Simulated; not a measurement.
# AgNO3: maximally localised Wannier functions, part 3 of 4

Where do the localised orbitals of AgNO3 sit, how far are they spread, and how do the settings change that? The runs, in order: PBE, anion s p, 4×4×4; PBE, anion s p, 6×6×6; PBE, anion p, 4×4×4; PBE, metal d and anion p, 4×4×4; PBE, metal d, 4×4×4; r2SCAN, anion s p, 4×4×4; r2SCAN, metal d, 4×4×4 (level, trial orbitals, Wannier mesh).

Plane waves, PAW. Earlier steps stand in the parts before.

## (5) PBE, metal d and anion p, 4×4×4

The input, input.yaml:

```yaml
crystal:
  lattice:
    - [2.5291444874, 1.4602022506, 2.6541125403]
    - [-2.5291444874, 1.4602022506, 2.6541125403]
    - [0.0, -2.9204045013, 2.6541125403]
  atoms:
    - { symbol: Ag, position: [0.0074213191, 0.0074213191, 0.0074213191] }
    - { symbol: "N", position: [0.4246704701, 0.4246704701, 0.4246704701] }
    - { symbol: O, position: [0.5653505774, 0.135807056, 0.5653505774] }
    - { symbol: O, position: [0.5653505774, 0.5653505774, 0.135807056] }
    - { symbol: O, position: [0.135807056, 0.5653505774, 0.5653505774] }
kpoints:
  mp_grid: { grid: [6, 6, 6] }
  band_path:
    path:
      - [[0.0, 0.0, 0.0], [0.5, 0.5, 0.5], [0.6315449783052, 0.3684550216948, 0.5]]
      - [[0.5, -0.3684550216948, 0.3684550216948], [0.5, 3.110130166434e-17, -4.238194796365e-18], [0.0, 0.0, 0.0], [0.4342275108474, -0.4342275108474, 2.179754649126e-17]]
      - [[0.5657724891526, 1.530510296742e-17, 0.4342275108474], [0.5, 1.530510296742e-17, 0.5], [0.0, 0.0, 0.0]]
    npoints: 10
hamiltonian:
  xc: pbe
scf:
  occupations: { method: fixed }
  n_extra_bands: 6
output:
  forces: false
  stress: false
  eigenvalues: true
  wannier:
    kmesh: [4, 4, 4]
    projections:
      - { species: Ag, l: d, shell: 4 }
      - { species: O, l: p, shell: 2 }
      - { species: "N", l: p, shell: 2 }
    minimise: true
    write_hr: true
    conv_tol: 1.0e-08
    max_iter: 3000
```

The run is started by

```console
$ dft run input.yaml --threads 2 --pin off --max-ram 20275MiB --backend cpu --events-out ev --progress --plain --runs-dir out
```

Log:

```text
scf.n_extra_bands = 6 over 21 filled bands (N_el = 42.0): the run solves 27 bands
Engine: dft, x86_64-unknown-linux-gnu
Pseudopotentials: kind: paw
Pseudopotential: Ag, paw, valence charge 19, recommended cutoff 420 eV (normal), Ag.paw
Pseudopotential: N, paw, valence charge 5, recommended cutoff 420 eV (normal), N.paw
Pseudopotential: O, paw, valence charge 6, recommended cutoff 420 eV (normal), O.paw
Functional definition: PBE
  parameter kappa = 0.804
  parameter beta = 0.06672455060314922
  exchange = pbe_x(kappa = kappa, mu = beta*pi^2/3)
  correlation = pbe_c(beta = beta)
Crystal: 5 atoms, lattice volume = 58.811 Å³
Basis set: ecut = 420 eV, 1167 PW (Γ)
Bands: 27, of which v1, the nominal top of the filled ones, is band 21 counted from 1 (20 counted from 0)
Symmetry: 6 space group operations
Space group: R3m (ITA 160), of the structure as read, at distance tolerance 3.9e-5 Å
k-points: 32 of 216 (time reversal used)
Non-local potential: Ag, projectors of the file, l = 0: 3, l = 1: 2, l = 2: 2, l = 3: 1
Non-local potential: N, projectors of the file, l = 0: 2, l = 1: 2, l = 2: 1
Non-local potential: O, projectors of the file, l = 0: 2, l = 1: 2, l = 2: 1
PAW form: soft (Blöchl's): semilocal exchange-correlation on the pseudo side does not see the compensation charge
PAW one-centre angular grid: Ag, 590 points (default); XC on 64 Gauss nodes
PAW one-centre angular grid: N, 110 points (default); XC on 64 Gauss nodes
PAW one-centre angular grid: O, 110 points (default); XC on 64 Gauss nodes
Initial density: superposition of atomic densities (neutral atoms: chi_scale 0, normalization atom), corrected by the library's trained network
Initial wavefunctions: pseudopotential atomic-orbital guess
Functional: x = pbe(κ = 0.804, μ = 0.2195149727645171), c = pbe(β = 0.06672455060314922)
SCF iter   1: F=—  HF=-9670.464198 eV  |F-HF|=—  |Δ(HF+E_count)|=         —  Δρ=3.05e-3  dr2=1.89e-3  ethr=1.77e-3  ⟨swp⟩=4.2  Hψ=3046  notcnv=0  defer=120
preconditioner: auto → Resta (q_TF=auto, 2.579 Å⁻¹)  ε∞=4.6  [insulator: Δε(μ)=1.540 eV  Ē_g=14.874 eV  n_scr=20 (ndim 8)  ℏωp=28.2 eV  f_vac=0.055  ε∞_Penn≈4.6]
SCF iter   2: F=—  HF=-9670.466866 eV  |F-HF|=—  |Δ(HF+E_count)|=   2.67e-3  Δρ=1.49e-3  dr2=3.89e-4  ethr=4.50e-6  ⟨swp⟩=2.0  Hψ=1728  notcnv=0  defer=128
SCF iter   3: F=—  HF=-9670.467454 eV  |F-HF|=—  |Δ(HF+E_count)|=   5.88e-4  Δρ=4.24e-4  dr2=6.36e-5  ethr=9.25e-7  ⟨swp⟩=2.0  Hψ=1391  notcnv=0  defer=128
SCF iter   4: F=—  HF=-9670.467484 eV  |F-HF|=—  |Δ(HF+E_count)|=   3.04e-5  Δρ=1.23e-4  dr2=7.54e-6  ethr=1.51e-7  ⟨swp⟩=2.1  Hψ=1156  notcnv=0  defer=79
SCF iter   5: F=—  HF=-9670.467488 eV  |F-HF|=—  |Δ(HF+E_count)|=   3.93e-6  Δρ=4.98e-5  dr2=1.63e-6  ethr=1.80e-8  ⟨swp⟩=2.9  Hψ=1463  notcnv=0  defer=83
SCF iter   6: F=—  HF=-9670.467489 eV  |F-HF|=—  |Δ(HF+E_count)|=   6.10e-7  Δρ=1.82e-5  dr2=1.66e-7  ethr=3.88e-9  ⟨swp⟩=2.0  Hψ=1292  notcnv=0  defer=88
SCF iter   7: F=-9670.467489 eV  HF=-9670.467489 eV  |F-HF|=1.06e-8  |Δ(HF+E_count)|=   9.79e-8  Δρ=5.69e-6  dr2=2.03e-8  ethr=2.38e-10  ⟨swp⟩=7.6  Hψ=2672  notcnv=0
SCF 1 converged in 7 iterations: F = -9670.467489 eV  dr2 = 2.03e-8
NSCF: frozen V_eff on 73 k-points
NSCF: frozen V_eff on 16 k-points
the Wannier pass solved 16 of the 64 points of its mesh, and has the states at the others by symmetry: states obtained by the crystal's operations at points that were solved too leave a residual of 5.79e-13 eV (read by the count's bands and the next), within 1.11e-5 eV
NSCF: frozen V_eff on 16 k-points
the Wannier pass solved 16 of the 64 points of its mesh, and has the states at the others by symmetry: states obtained by the crystal's operations at points that were solved too leave a residual of 5.95e-13 eV (read by the count's bands and the next), within 1.11e-5 eV
SCF converged after 7 iterations
Free energy (F): -9670.467489 eV
Harris-Foulkes:  -9670.467489 eV  (|F-HF|=1.06e-8)
Internal energy: -9670.467489 eV  (E = F + TS)
E sigma→0 (E₀):  -9670.467489 eV
Fermi energy:    6.872262 eV
--- Per-component energies (eV) ---
  E_band       = -453.620249
  E_kinetic    = 1185.035942
  E_local      = -4259.165571  (includes V_loc(G=0)·N_el)
  E_nonlocal   = 275.710067
  E_hartree    = 1737.287932
  E_xc         = -460.409998
  E_vxc        = -585.688380  (∫ρ·V_xc dr)
  E_paw        = -4507.542554  (= ΣΔE_a)
  E_vpaw       = -544.091107  (= ΣTr[D̂ρ^β])
  E_aug_tail   = 0.007631  (compensation charges beyond the density's cutoff)
  E_ewald      = -3641.390937
  E_smearing   = -0.000000  (= −TS)
  E_closure    = -0.000000  (closes the sum)
  Σ components = -9670.467489   (vs F -9670.467489, Δ=0.00e0)
--- Band table (eV; the first three rows and the last of 32) ---
  k-point 0: bands = ["-82.1879", "-45.7984", "-45.7079", "-45.7079", "-19.7824", "-14.0730", "-14.0730", "-4.1157", "-1.2951", "-1.1483", "-1.1483", "3.5124", "3.5124", "3.8429", "3.8429", "5.2198", "5.3329", "5.3329", "5.8994", "6.0670", "6.0670", "9.0849", "9.9719", "14.2729", "18.1181", "18.1181", "18.6440"]
  k-point 1: bands = ["-82.1879", "-45.7985", "-45.7081", "-45.7079", "-19.7673", "-14.1135", "-14.0714", "-3.9567", "-1.4415", "-1.1413", "-1.1053", "3.3725", "3.4175", "3.7781", "3.8975", "4.9403", "5.1979", "5.3849", "5.9856", "6.0138", "6.3765", "9.3751", "10.2086", "14.3758", "16.8670", "18.3130", "18.3148"]
  k-point 2: bands = ["-82.1879", "-45.7988", "-45.7085", "-45.7079", "-19.7367", "-14.1941", "-14.0681", "-3.5824", "-1.6894", "-1.2260", "-1.0155", "2.9686", "3.2111", "3.8916", "3.9623", "4.4360", "5.2504", "5.4832", "5.8249", "6.1315", "6.7389", "9.7212", "11.0596", "14.0667", "16.0959", "18.1704", "18.7642"]
  k-point 31: bands = ["-82.1878", "-45.8000", "-45.7088", "-45.7088", "-19.6569", "-14.1802", "-14.1802", "-3.7879", "-2.2424", "-1.1918", "-1.1918", "3.2771", "3.2771", "4.4528", "4.4528", "5.3623", "5.6665", "5.6665", "6.1052", "6.1052", "6.1742", "8.4235", "11.8308", "14.2621", "16.2388", "16.5113", "16.5113"]
Wannier search: line search 1 of at most 3000: gauge-dependent spread (as the search counts it) 1.6203397 Å², largest recent change 1.5e0 Å² and fall left 8.0e-3 Å² against conv_tol 1.0e-8 Å², 0 stops escaped
WARN: <dir> 54 periodic images of 54 elements of H(R) lie 4.88e-4 to 1.95e-3 Å beyond their element's nearest image, near the 9.77e-4 Å window within which an element is shared among its images; whether they share it moves the interpolated H(k) by 5.2e-3 eV (Frobenius norm, root mean square over the Brillouin zone); at the model's own mesh points H(k) does not change
```

It took 5.7 s on 2 threads of AMD EPYC 7R13 (Zen 3), shared host; peak memory 0.56 GiB.

wannier.win, as written (k points left out):

```
! dft wannier90 interface
! projections by site (counted from 0) and shell: 0 4D, 2 2P, 3 2P, 4 2P, 1 2P
! states of the run's bands (counted from 1): 6-7, 9-21, combinations of 8-23
! their least projectability: 0.3644
num_bands = 17
num_wann  = 17
num_iter  = 2000
conv_tol = 1e-8
conv_window = 5
guiding_centres = true
write_hr = true

begin unit_cell_cart
Ang
  2.5291444874116786  1.4602022506099241  2.6541125403091694
  -2.5291444874116786  1.4602022506099241  2.6541125403091694
  0.0  -2.9204045012698483  2.654112540281661
end unit_cell_cart

begin atoms_frac
Ag  0.0074213191  0.0074213191  0.0074213191
N  0.4246704701  0.4246704701  0.4246704701
O  0.5653505774  0.135807056  0.5653505774
O  0.5653505774  0.5653505774  0.135807056
O  0.135807056  0.5653505774  0.5653505774
end atoms_frac

mp_grid = 4 4 4
```

wannier.win names the bands that the functions span: 6-7, 9-21, combinations of 8-23 (counted from 1; 21 are filled). Combinations are drawn from entangled bands, so such a model needn't follow any one band.

The head of wannier.spreads.toml:

```toml
omega_i_ang2 = 10.317787348082437
omega_d_ang2 = 0.0019080992544186497
omega_od_ang2 = 1.182654269272822
omega_total_ang2 = 11.502349716609677
least_projectability = 0.36436152518490456
# wannier90.x and postw90.x on this run's .mmn sum over other b-vectors or weights: another spread, other centres, another Hall conductivity
b_vectors_match_mmn = false
n_iter = 80
converged = true
rejected_fitted_steps = 1
```

The functions (centres in Å, on-site energies from the top of the filled bands):

```
 n       x       y      z  spread (Å²)  on-site (eV)  nearest atoms  distance (Å)
 1  -0.005  -0.003  0.069        0.672        -1.477            Ag1          0.01
 2   0.000   0.006  0.069        0.672        -1.477            Ag1          0.01
 3   0.001  -0.004  0.058        0.667        -1.511            Ag1          0.00
 4  -0.001   0.005  0.058        0.667        -1.511            Ag1          0.00
 5   0.005  -0.003  0.069        0.672        -1.477            Ag1          0.01
 6   1.172  -0.677  3.666        0.653        -5.540             O3          0.32
 7   1.232  -0.443  3.215        0.643        -5.458             O3          0.28
 8   1.001  -0.845  3.214        0.643        -5.444             O3          0.28
 9   0.234   1.292  3.210        0.642        -5.469             O4          0.28
10  -0.241   1.285  3.216        0.644        -5.542             O4          0.28
11   0.002   1.352  3.668        0.653        -5.590             O4          0.32
12  -1.170  -0.678  3.667        0.653        -5.580             O5          0.32
13  -1.233  -0.434  3.217        0.644        -5.538             O5          0.28
14  -1.003  -0.847  3.210        0.642        -5.451             O5          0.28
15   0.000   0.000  3.411        0.811        -4.049             N2          0.03
16  -0.127  -0.274  3.377        0.761       -16.920             N2          0.30
17   0.131   0.271  3.377        0.761       -16.905             N2          0.30
```

The largest hoppings ⟨m, 0|H|n, R⟩, one of each Hermitian pair (signs follow the phases of the functions):

```
 m   n      R  distance (Å)  t (eV)
13  16  0 0 0          1.13  -3.371
10  17  0 0 0          1.09   3.290
 7  16  0 0 0          1.38  -3.205
 8  17  0 0 0          1.42  -3.086
10  11  0 0 0          0.52   2.917
12  13  0 0 0          0.52   2.904
 9  11  0 0 0          0.52   2.901
12  14  0 0 0          0.52   2.885
```

Interpolated bands at the corners of the path, eV from the top of the filled bands (the lowest 9 left out):

```
point    e10    e11    e12    e13    e14    e15    e16   e17
    Γ  -3.03  -1.65  -1.54  -1.54  -0.97  -0.81  -0.81  3.10
    T  -2.42  -1.51  -1.21  -1.21  -0.77  -0.77  -0.70  1.56
  H_2  -2.43  -1.69  -1.49  -1.26  -1.09  -0.81  -0.41  2.08
  H_0  -2.43  -1.69  -1.49  -1.27  -1.09  -0.81  -0.41  2.07
    L  -2.80  -2.66  -1.44  -1.38  -1.26  -0.66   0.00  2.98
    Γ  -3.03  -1.65  -1.54  -1.54  -0.97  -0.81  -0.81  3.10
  S_0  -2.51  -2.09  -1.53  -1.38  -1.10  -0.92  -0.29  2.91
  S_2  -2.51  -2.10  -1.52  -1.38  -1.10  -0.92  -0.29  2.91
    F  -2.41  -1.94  -1.60  -1.41  -1.08  -1.03  -0.25  2.87
    Γ  -3.03  -1.65  -1.54  -1.54  -0.97  -0.81  -0.81  3.10
```

Along the path each interpolated band stays within 0.00, 0.00, 0.05, 0.00, 0.00, 0.00, 0.01, 0.01, 0.02, 0.02, 0.00, 0.00 and so on, 0.66 at most for the rest, eV of the nearest computed level, from the lowest band up.

## (6) PBE, metal d, 4×4×4

input.yaml, as its differences from that of step 5:

```diff
@@ -30,6 +30,3 @@
     kmesh: [4, 4, 4]
-    projections:
-      - { species: Ag, l: d, shell: 4 }
-      - { species: O, l: p, shell: 2 }
-      - { species: "N", l: p, shell: 2 }
+    projections: [{ species: Ag, l: d, shell: 4 }]
     minimise: true
```

The run is started by

```console
$ dft run input.yaml --threads 2 --pin off --max-ram 20275MiB --backend cpu --events-out ev --progress --plain --runs-dir out
```

Log:

```text
scf.n_extra_bands = 6 over 21 filled bands (N_el = 42.0): the run solves 27 bands
Engine: dft, x86_64-unknown-linux-gnu
Pseudopotentials: kind: paw
Pseudopotential: Ag, paw, valence charge 19, recommended cutoff 420 eV (normal), Ag.paw
Pseudopotential: N, paw, valence charge 5, recommended cutoff 420 eV (normal), N.paw
Pseudopotential: O, paw, valence charge 6, recommended cutoff 420 eV (normal), O.paw
Functional definition: PBE
  parameter kappa = 0.804
  parameter beta = 0.06672455060314922
  exchange = pbe_x(kappa = kappa, mu = beta*pi^2/3)
  correlation = pbe_c(beta = beta)
Crystal: 5 atoms, lattice volume = 58.811 Å³
Basis set: ecut = 420 eV, 1167 PW (Γ)
Bands: 27, of which v1, the nominal top of the filled ones, is band 21 counted from 1 (20 counted from 0)
Symmetry: 6 space group operations
Space group: R3m (ITA 160), of the structure as read, at distance tolerance 3.9e-5 Å
k-points: 32 of 216 (time reversal used)
Non-local potential: Ag, projectors of the file, l = 0: 3, l = 1: 2, l = 2: 2, l = 3: 1
Non-local potential: N, projectors of the file, l = 0: 2, l = 1: 2, l = 2: 1
Non-local potential: O, projectors of the file, l = 0: 2, l = 1: 2, l = 2: 1
PAW form: soft (Blöchl's): semilocal exchange-correlation on the pseudo side does not see the compensation charge
PAW one-centre angular grid: Ag, 590 points (default); XC on 64 Gauss nodes
PAW one-centre angular grid: N, 110 points (default); XC on 64 Gauss nodes
PAW one-centre angular grid: O, 110 points (default); XC on 64 Gauss nodes
Initial density: superposition of atomic densities (neutral atoms: chi_scale 0, normalization atom), corrected by the library's trained network
Initial wavefunctions: pseudopotential atomic-orbital guess
Functional: x = pbe(κ = 0.804, μ = 0.2195149727645171), c = pbe(β = 0.06672455060314922)
SCF iter   1: F=—  HF=-9670.464198 eV  |F-HF|=—  |Δ(HF+E_count)|=         —  Δρ=3.05e-3  dr2=1.89e-3  ethr=1.77e-3  ⟨swp⟩=4.2  Hψ=3046  notcnv=0  defer=120
preconditioner: auto → Resta (q_TF=auto, 2.579 Å⁻¹)  ε∞=4.6  [insulator: Δε(μ)=1.540 eV  Ē_g=14.874 eV  n_scr=20 (ndim 8)  ℏωp=28.2 eV  f_vac=0.055  ε∞_Penn≈4.6]
SCF iter   2: F=—  HF=-9670.466866 eV  |F-HF|=—  |Δ(HF+E_count)|=   2.67e-3  Δρ=1.49e-3  dr2=3.89e-4  ethr=4.50e-6  ⟨swp⟩=2.0  Hψ=1728  notcnv=0  defer=128
SCF iter   3: F=—  HF=-9670.467454 eV  |F-HF|=—  |Δ(HF+E_count)|=   5.88e-4  Δρ=4.24e-4  dr2=6.36e-5  ethr=9.25e-7  ⟨swp⟩=2.0  Hψ=1391  notcnv=0  defer=128
SCF iter   4: F=—  HF=-9670.467484 eV  |F-HF|=—  |Δ(HF+E_count)|=   3.04e-5  Δρ=1.23e-4  dr2=7.54e-6  ethr=1.51e-7  ⟨swp⟩=2.1  Hψ=1156  notcnv=0  defer=79
SCF iter   5: F=—  HF=-9670.467488 eV  |F-HF|=—  |Δ(HF+E_count)|=   3.93e-6  Δρ=4.98e-5  dr2=1.63e-6  ethr=1.80e-8  ⟨swp⟩=2.9  Hψ=1463  notcnv=0  defer=83
SCF iter   6: F=—  HF=-9670.467489 eV  |F-HF|=—  |Δ(HF+E_count)|=   6.10e-7  Δρ=1.82e-5  dr2=1.66e-7  ethr=3.88e-9  ⟨swp⟩=2.0  Hψ=1292  notcnv=0  defer=88
SCF iter   7: F=-9670.467489 eV  HF=-9670.467489 eV  |F-HF|=1.06e-8  |Δ(HF+E_count)|=   9.79e-8  Δρ=5.69e-6  dr2=2.03e-8  ethr=2.38e-10  ⟨swp⟩=7.6  Hψ=2672  notcnv=0
SCF 1 converged in 7 iterations: F = -9670.467489 eV  dr2 = 2.03e-8
NSCF: frozen V_eff on 73 k-points
NSCF: frozen V_eff on 16 k-points
the Wannier pass solved 16 of the 64 points of its mesh, and has the states at the others by symmetry: states obtained by the crystal's operations at points that were solved too leave a residual of 5.79e-13 eV (read by the count's bands and the next), within 1.11e-5 eV
SCF converged after 7 iterations
Free energy (F): -9670.467489 eV
Harris-Foulkes:  -9670.467489 eV  (|F-HF|=1.06e-8)
Internal energy: -9670.467489 eV  (E = F + TS)
E sigma→0 (E₀):  -9670.467489 eV
Fermi energy:    6.872262 eV
--- Per-component energies (eV) ---
  E_band       = -453.620249
  E_kinetic    = 1185.035942
  E_local      = -4259.165571  (includes V_loc(G=0)·N_el)
  E_nonlocal   = 275.710067
  E_hartree    = 1737.287932
  E_xc         = -460.409998
  E_vxc        = -585.688380  (∫ρ·V_xc dr)
  E_paw        = -4507.542554  (= ΣΔE_a)
  E_vpaw       = -544.091107  (= ΣTr[D̂ρ^β])
  E_aug_tail   = 0.007631  (compensation charges beyond the density's cutoff)
  E_ewald      = -3641.390937
  E_smearing   = -0.000000  (= −TS)
  E_closure    = -0.000000  (closes the sum)
  Σ components = -9670.467489   (vs F -9670.467489, Δ=0.00e0)
--- Band table (eV; the first three rows and the last of 32) ---
  k-point 0: bands = ["-82.1879", "-45.7984", "-45.7079", "-45.7079", "-19.7824", "-14.0730", "-14.0730", "-4.1157", "-1.2951", "-1.1483", "-1.1483", "3.5124", "3.5124", "3.8429", "3.8429", "5.2198", "5.3329", "5.3329", "5.8994", "6.0670", "6.0670", "9.0849", "9.9719", "14.2729", "18.1181", "18.1181", "18.6440"]
  k-point 1: bands = ["-82.1879", "-45.7985", "-45.7081", "-45.7079", "-19.7673", "-14.1135", "-14.0714", "-3.9567", "-1.4415", "-1.1413", "-1.1053", "3.3725", "3.4175", "3.7781", "3.8975", "4.9403", "5.1979", "5.3849", "5.9856", "6.0138", "6.3765", "9.3751", "10.2086", "14.3758", "16.8670", "18.3130", "18.3148"]
  k-point 2: bands = ["-82.1879", "-45.7988", "-45.7085", "-45.7079", "-19.7367", "-14.1941", "-14.0681", "-3.5824", "-1.6894", "-1.2260", "-1.0155", "2.9686", "3.2111", "3.8916", "3.9623", "4.4360", "5.2504", "5.4832", "5.8249", "6.1315", "6.7389", "9.7212", "11.0596", "14.0667", "16.0959", "18.1704", "18.7642"]
  k-point 31: bands = ["-82.1878", "-45.8000", "-45.7088", "-45.7088", "-19.6569", "-14.1802", "-14.1802", "-3.7879", "-2.2424", "-1.1918", "-1.1918", "3.2771", "3.2771", "4.4528", "4.4528", "5.3623", "5.6665", "5.6665", "6.1052", "6.1052", "6.1742", "8.4235", "11.8308", "14.2621", "16.2388", "16.5113", "16.5113"]
Wannier search: line search 1 of at most 3000: gauge-dependent spread (as the search counts it) 0.1064030 Å², largest recent change 1.1e-2 Å² and fall left 1.8e-5 Å² against conv_tol 1.0e-8 Å², 0 stops escaped
WARN: <dir> 24 periodic images of 24 elements of H(R) lie 4.88e-4 to 1.95e-3 Å beyond their element's nearest image, near the 9.77e-4 Å window within which an element is shared among its images; whether they share it moves the interpolated H(k) by 9.3e-3 eV (Frobenius norm, root mean square over the Brillouin zone); at the model's own mesh points H(k) does not change
```

Run time: 3.8 s. Hardware: 2 threads of AMD EPYC 7R13 (Zen 3), shared host; peak memory 0.56 GiB.

wannier.win, as written (k points left out):

```
! dft wannier90 interface
! projections by site (counted from 0) and shell: 0 4D
! states of the run's bands (counted from 1): combinations of 12-21
! their least projectability: 0.7731
num_bands = 5
num_wann  = 5
num_iter  = 2000
conv_tol = 1e-8
conv_window = 5
guiding_centres = true
write_hr = true

begin unit_cell_cart
Ang
  2.5291444874116786  1.4602022506099241  2.6541125403091694
  -2.5291444874116786  1.4602022506099241  2.6541125403091694
  0.0  -2.9204045012698483  2.654112540281661
end unit_cell_cart

begin atoms_frac
Ag  0.0074213191  0.0074213191  0.0074213191
N  0.4246704701  0.4246704701  0.4246704701
O  0.5653505774  0.135807056  0.5653505774
O  0.5653505774  0.5653505774  0.135807056
O  0.135807056  0.5653505774  0.5653505774
end atoms_frac

mp_grid = 4 4 4
```

wannier.win names the bands that the functions span: combinations of 12-21 (counted from 1; 21 are filled). Combinations are drawn from entangled bands, so such a model needn't follow any one band.

The head of wannier.spreads.toml:

```toml
omega_i_ang2 = 7.329622426106429
omega_d_ang2 = 0.013252911839926397
omega_od_ang2 = 0.0792843528641117
omega_total_ang2 = 7.422159690810467
least_projectability = 0.7731410880964961
# wannier90.x and postw90.x on this run's .mmn sum over other b-vectors or weights: another spread, other centres, another Hall conductivity
b_vectors_match_mmn = false
n_iter = 37
converged = true
rejected_fitted_steps = 1
```

The functions (centres in Å, on-site energies from the top of the filled bands):

```
n       x       y      z  spread (Å²)  on-site (eV)  nearest atoms  distance (Å)
1  -0.077   0.045  0.075        1.567        -1.313            Ag1          0.09
2   0.010   0.010  0.029        1.353        -1.387            Ag1          0.03
3  -0.010  -0.010  0.027        1.356        -1.383            Ag1          0.03
4   0.000  -0.090  0.074        1.570        -1.310            Ag1          0.09
5   0.078   0.045  0.073        1.575        -1.304            Ag1          0.09
```

The largest hoppings ⟨m, 0|H|n, R⟩, one of each Hermitian pair (signs follow the phases of the functions):

```
m  n       R  distance (Å)  t (eV)
2  5   0 0 0          0.09  -0.147
3  4   0 0 0          0.09  -0.137
1  3   0 0 0          0.10  -0.120
1  2   0 0 0          0.11   0.088
5  3  1 0 -1          4.97  -0.075
2  4  1 0 -1          4.97  -0.073
5  3  1 -1 0          4.97   0.072
5  2   1 0 0          3.86  -0.068
2  1  1 -1 0          4.97   0.067
1  4  1 0 -1          4.98   0.066
5  1  1 0 -1          4.98  -0.066
4  1  1 -1 0          4.98   0.066
5  4  1 -1 0          4.98   0.065
1  5  0 1 -1          4.98  -0.065
```

Interpolated bands at the corners of the path, eV from the top of the filled bands:

```
point     e1     e2     e3     e4     e5
    Γ  -1.65  -1.54  -1.54  -0.92  -0.92
    T  -1.51  -1.22  -1.22  -0.93  -0.93
  H_2  -1.62  -1.44  -1.26  -1.09  -0.94
  H_0  -1.61  -1.44  -1.27  -1.09  -0.94
    L  -2.05  -1.45  -1.38  -1.28  -1.14
    Γ  -1.65  -1.54  -1.54  -0.92  -0.92
  S_0  -1.66  -1.46  -1.34  -1.12  -0.93
  S_2  -1.65  -1.46  -1.34  -1.11  -0.94
    F  -1.60  -1.41  -1.39  -1.10  -0.94
    Γ  -1.65  -1.54  -1.54  -0.92  -0.92
```

Along the path each interpolated band stays within 0.60, 0.09, 0.04, 0.21, 0.21 eV of the nearest computed level, from the lowest band up.

[end of part 3 of 4]
